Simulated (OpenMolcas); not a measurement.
# Ir³⁺ among point charges: CASSCF and CASPT2 levels and susceptibility, part 2 of 2

Aim: the splitting of the states of Ir³⁺ in the field of 4 point charges, its lowest levels with spin-orbit coupling and its magnetic susceptibility.

OpenMolcas 26.06; ANO-RCC-VDZP, DKH2, active space 6 electrons in 5 orbitals (5d), orbitals: per spin and parity. Surroundings: 4 point charges of -2.5 e arranged as a tetrahedron (Td), 1.79 Å from the ion.

## Step 7: CASPT2: IPEA 0.25, imaginary shift 0.1 (closed shells correlated: 4f 5s 5p)

The input, a.inp:

```
>>> COPY JOB001 $Project.JobIph
&CASPT2
Multistate=5 1 2 3 4 5
NoMult
Frozen=23
IPEA=0.25
Imaginary=0.1
MaxIter=60
WThr=0.0 0.3 0.05
PrWF=0.5
NoMix
>>> COPY JOB002 $Project.JobIph
&CASPT2
Multistate=45 1 2 3 4 5 6 7 8 9 10 11 12 13 14 15 16 17 18 19 20 21 22
23 24 25 26 27 28 29 30 31 32 33 34 35 36 37 38 39 40 41 42 43 44 45
NoMult
Frozen=23
IPEA=0.25
Imaginary=0.1
MaxIter=60
WThr=0.0 0.3 0.05
PrWF=0.5
NoMix
>>> COPY JOB003 $Project.JobIph
&CASPT2
Multistate=50 1 2 3 4 5 6 7 8 9 10 11 12 13 14 15 16 17 18 19 20 21 22
23 24 25 26 27 28 29 30 31 32 33 34 35 36 37 38 39 40 41 42 43 44 45 46
47 48 49 50
NoMult
Frozen=23
IPEA=0.25
Imaginary=0.1
MaxIter=60
WThr=0.0 0.3 0.05
PrWF=0.5
NoMix
```

What it wrote:

```text
Orbital specifications:
      -----------------------

      Symmetry species                           1
                                                 a
      Frozen orbitals                           23
      Inactive orbitals                         11
      Active orbitals                            5
      Secondary orbitals                        20
      Deleted orbitals                           0
      Number of basis functions                 59
Type of calculation                        SS-CASPT2
      Fock operator                              state-specific
      IPEA shift                                 0.25
      Real shift                                 0.00
      Imaginary shift                            0.10
      The input orbitals will be transformed to quasi-canonical
Reference energy:      -17817.7916620817
      E2 (Non-variational):      -0.2922826255
      Shift correction:          -0.0002206090
      E2 (Variational):          -0.2925032345
      Total energy:          -17818.0841653161
      Residual norm:              0.0000001367
      Reference weight:           0.93869
      Contributions to the CASPT2 correlation energy
      Active & Virtual Only:         -0.0783847175
      One Inactive Excited:          -0.1178574528
      Two Inactive Excited:          -0.0960404552
Reference energy:      -17817.7916620817
      E2 (Non-variational):      -0.2921581816
      Shift correction:          -0.0002058872
      E2 (Variational):          -0.2923640688
      Total energy:          -17818.0840261505
      Residual norm:              0.0000002443
      Reference weight:           0.93903
      Contributions to the CASPT2 correlation energy
      Active & Virtual Only:         -0.0782576113
      One Inactive Excited:          -0.1178600533
      Two Inactive Excited:          -0.0960405169
::    CASPT2 Root  1     Total energy: -17818.08416532
::    CASPT2 Root  2     Total energy: -17818.08402615
::    CASPT2 Root  3     Total energy: -17818.06502644
::    CASPT2 Root  4     Total energy: -17818.06455049
::    CASPT2 Root  5     Total energy: -17818.06502638
Orbital specifications:
      -----------------------

      Symmetry species                           1
                                                 a
      Frozen orbitals                           23
      Inactive orbitals                         11
      Active orbitals                            5
      Secondary orbitals                        20
      Deleted orbitals                           0
      Number of basis functions                 59
Type of calculation                        SS-CASPT2
      Fock operator                              state-specific
      IPEA shift                                 0.25
      Real shift                                 0.00
      Imaginary shift                            0.10
      The input orbitals will be transformed to quasi-canonical
Reference energy:      -17817.7296135740
      E2 (Non-variational):      -0.2943569388
      Shift correction:          -0.0001845980
      E2 (Variational):          -0.2945415368
      Total energy:          -17818.0241551108
      Residual norm:              0.0000002004
      Reference weight:           0.93993
      Contributions to the CASPT2 correlation energy
      Active & Virtual Only:         -0.0805317723
      One Inactive Excited:          -0.1175135614
      Two Inactive Excited:          -0.0963116051
Reference energy:      -17817.7296135739
      E2 (Non-variational):      -0.2944803836
      Shift correction:          -0.0001908132
      E2 (Variational):          -0.2946711967
      Total energy:          -17818.0242847706
      Residual norm:              0.0000003251
      Reference weight:           0.93977
      Contributions to the CASPT2 correlation energy
      Active & Virtual Only:         -0.0806151335
      One Inactive Excited:          -0.1175494040
      Two Inactive Excited:          -0.0963158460
::    CASPT2 Root  1     Total energy: -17818.02415511
::    CASPT2 Root  2     Total energy: -17818.02428477
::    CASPT2 Root  3     Total energy: -17818.02415099
::    CASPT2 Root  4     Total energy: -17818.01046539
::    CASPT2 Root  5     Total energy: -17818.01036438
::    CASPT2 Root  6     Total energy: -17818.01291702
::    CASPT2 Root  7     Total energy: -17818.01303860
::    CASPT2 Root  8     Total energy: -17818.01286133
::    CASPT2 Root  9     Total energy: -17818.00982805
::    CASPT2 Root 10     Total energy: -17818.00989072
::    CASPT2 Root 11     Total energy: -17818.01014201
::    CASPT2 Root 12     Total energy: -17818.00064340
::    CASPT2 Root 13     Total energy: -17817.99648879
::    CASPT2 Root 14     Total energy: -17817.99128578
::    CASPT2 Root 15     Total energy: -17817.99156681
::    CASPT2 Root 16     Total energy: -17817.98954491
::    CASPT2 Root 17     Total energy: -17817.98951557
::    CASPT2 Root 18     Total energy: -17817.98982918
::    CASPT2 Root 19     Total energy: -17817.98968017
::    CASPT2 Root 20     Total energy: -17817.98928961
::    CASPT2 Root 21     Total energy: -17817.98933526
::    CASPT2 Root 22     Total energy: -17817.98555111
::    CASPT2 Root 23     Total energy: -17817.98543145
::    CASPT2 Root 24     Total energy: -17817.98535659
::    CASPT2 Root 25     Total energy: -17817.97398625
::    CASPT2 Root 26     Total energy: -17817.97408589
::    CASPT2 Root 27     Total energy: -17817.97400062
::    CASPT2 Root 28     Total energy: -17817.97012746
::    CASPT2 Root 29     Total energy: -17817.97103524
::    CASPT2 Root 30     Total energy: -17817.97105259
Orbital specifications:
      -----------------------

      Symmetry species                           1
                                                 a
      Frozen orbitals                           23
      Inactive orbitals                         11
      Active orbitals                            5
      Secondary orbitals                        20
      Deleted orbitals                           0
      Number of basis functions                 59
Type of calculation                        SS-CASPT2
      Fock operator                              state-specific
      IPEA shift                                 0.25
      Real shift                                 0.00
      Imaginary shift                            0.10
      The input orbitals will be transformed to quasi-canonical
Reference energy:      -17817.6916166959
      E2 (Non-variational):      -0.2988498810
      Shift correction:          -0.0002349201
      E2 (Variational):          -0.2990848011
      Total energy:          -17817.9907014969
      Residual norm:              0.0000001033
      Reference weight:           0.93698
      Contributions to the CASPT2 correlation energy
      Active & Virtual Only:         -0.0826096491
      One Inactive Excited:          -0.1206858989
      Two Inactive Excited:          -0.0955543329
Reference energy:      -17817.6916166957
      E2 (Non-variational):      -0.2988345776
      Shift correction:          -0.0002320829
      E2 (Variational):          -0.2990666605
      Total energy:          -17817.9906833561
      Residual norm:              0.0000001401
      Reference weight:           0.93703
      Contributions to the CASPT2 correlation energy
      Active & Virtual Only:         -0.0825907273
      One Inactive Excited:          -0.1206838411
      Two Inactive Excited:          -0.0955600092
::    CASPT2 Root  1     Total energy: -17817.99070150
::    CASPT2 Root  2     Total energy: -17817.99068336
::    CASPT2 Root  3     Total energy: -17817.98736377
::    CASPT2 Root  4     Total energy: -17817.98692068
::    CASPT2 Root  5     Total energy: -17817.98718809
::    CASPT2 Root  6     Total energy: -17817.98113877
::    CASPT2 Root  7     Total energy: -17817.98104876
::    CASPT2 Root  8     Total energy: -17817.98122765
::    CASPT2 Root  9     Total energy: -17817.97348419
::    CASPT2 Root 10     Total energy: -17817.97605220
::    CASPT2 Root 11     Total energy: -17817.97341573
::    CASPT2 Root 12     Total energy: -17817.97339382
::    CASPT2 Root 13     Total energy: -17817.97358207
::    CASPT2 Root 14     Total energy: -17817.95660694
::    CASPT2 Root 15     Total energy: -17817.95667836
::    CASPT2 Root 16     Total energy: -17817.95657184
::    CASPT2 Root 17     Total energy: -17817.96214273
::    CASPT2 Root 18     Total energy: -17817.96219967
::    CASPT2 Root 19     Total energy: -17817.95595169
::    CASPT2 Root 20     Total energy: -17817.95605042
::    CASPT2 Root 21     Total energy: -17817.95604056
::    CASPT2 Root 22     Total energy: -17817.94174625
::    CASPT2 Root 23     Total energy: -17817.94171695
::    CASPT2 Root 24     Total energy: -17817.94165409
::    CASPT2 Root 25     Total energy: -17817.93330307
::    CASPT2 Root 26     Total energy: -17817.93289383
::    CASPT2 Root 27     Total energy: -17817.93287645
::    CASPT2 Root 28     Total energy: -17817.92577171
::    CASPT2 Root 29     Total energy: -17817.92602506
::    CASPT2 Root 30     Total energy: -17817.92646924
```

This run: 24 s of run time, 1 thread of Arm Neoverse V1, shared host.

SS-CASPT2: lowest energy less the reference's lowest, -0.2924 hartree; reference weights 0.916 to 0.940.

Spin-free states, with their symmetry labels:

| state | degeneracy | E (cm-1) | free-ion L (%) |
| --- | --- | --- | --- |
| 5E | 2 | 0 | D (100) |
| 5T2 | 3 | 4220 | D (100) |
| 3T1 | 3 | 13146 | H (59) |
| 3T1 | 3 | 15617 | P (38) |
| 3E | 2 | 16171 | H (95) |
| 3T2 | 3 | 16272 | H (49) |
| 3A2 | 1 | 18316 | F (100) |
| 3A1 | 1 | 19228 | G (100) |
| 3E | 2 | 20339 | G (91) |
| 1E | 2 | 20500 | I (76) |
| 3T1 | 3 | 20733 | H (76) |
| 3T2 | 3 | 20776 | H (45) |
| 1T2 | 3 | 21275 | I (64) |
| 3T1 | 3 | 21651 | G (48) |
| 1T2 | 3 | 22597 | G (53) |
| 1A1 | 1 | 23713 | I (45) |
| 3E | 2 | 23713 | D (96) |
| 3T2 | 3 | 24158 | G (74) |
| 1A2 | 1 | 24276 | I (100) |
| 1T1 | 3 | 24281 | I (48) |
| 3T1 | 3 | 24879 | P (36) |
| 3T2 | 3 | 25309 | D (92) |
| 1E | 2 | 26759 | G (95) |
| 1T2 | 3 | 27978 | I (88) |

With spin-orbit coupling:

```tsv
E (cm-1)	Degeneracy	Label	2S+1
0	1	A1	5
340	3	T1	5
500	2	E	5
1380	3	T2	5
4660	1	A2	5
6010	3	T2	5
6520	2	E	5
7950	3	T2	5
7960	3	T1	5
10120	3	T1	5
10310	1	A1	5
13540	3	T2	3
14340	2	E	3
15400	3	T1	3
15560	1	A1	3
17680	3	T2	3
17740	2	E	3
18870	3	T2	3
18900	2	E	3
18940	3	T1	3
19160	1	A2	3
19550	3	T1	3
19680	3	T2	3
19900	3	T1	3
```

Powder χT (cm³ K/mol): 0.04 at 2 K, 0.10 at 5 K, 0.21 at 10 K, 0.42 at 20 K, 1.05 at 50 K, 2.07 at 100 K, 2.93 at 150 K, 3.50 at 200 K, 3.86 at 250 K, 4.08 at 300 K.

A ligand-field fit to the states below 45000 cm-1 gives 10Dq = -4431 cm-1, B = 645 cm-1 and C = 3076 cm-1 (C/B = 4.77), with a deviation of 508 cm-1.

## Step 8: The methods side by side

A. CASSCF
B. SS-CASPT2, IPEA 0.25, imaginary shift 0.1 (closed shells correlated: 4f 5s 5p)

| method | ground state | first state of that spin (cm-1) | first gap with spin-orbit (cm-1) | χT at 300 K |
| --- | --- | --- | --- | --- |
| A | 5E | 5T2 5078 | 358.5 | 3.95 |
| B | 5E | 5T2 4220 | 337.7 | 4.08 |

## Step 9: Results

The summary covers parts 1 to 2.

| quantity | value |
| --- | --- |
| method | SS-CASPT2, IPEA 0.25, imaginary shift 0.1 (closed shells correlated: 4f 5s 5p) |
| spin-free ground state | 5E, 2-fold in its orbital part |
| first state of the same spin within the active space | 5T2 at 4220 cm⁻¹ |
| lowest level | 1-fold A1 |
| next level | 337.7 cm⁻¹ |
| χT at 300 K | 4.08 cm³ K/mol |
| effective moment at 300 K | 5.71 μB |

Cost by method:

| method | time of its own steps | time with the reference |
| --- | --- | --- |
| A. CASSCF | 26 s | 26 s |
| B. SS-CASPT2, IPEA 0.25, imaginary shift 0.1, +4f 5s 5p | 24 s | 50 s |

Times are of one thread on a shared host.

The spin-free ground state (5E) comes to 100 % from free-ion D terms and keeps the highest spin of the shell. χT at 300 K is 4.08, against 3.01 cm³ K/mol for the spin alone, so orbital moment adds to it. An active space of the d shell alone favours high spin; real ions in strong fields can be low spin. A ligand-field fit to the states below 45000 cm-1 gives 10Dq = -4431 cm-1, B = 645 cm-1 and C = 3076 cm-1 (C/B = 4.77), with a deviation of 508 cm-1. CASPT2 does not keep the components of a term degenerate, and the means are used. An orbital doublet at a regular site is open to a Jahn-Teller distortion, which this geometry leaves out. The field of point charges can differ much from that of real complexes. This is an electrostatic model: the charges have no orbitals.
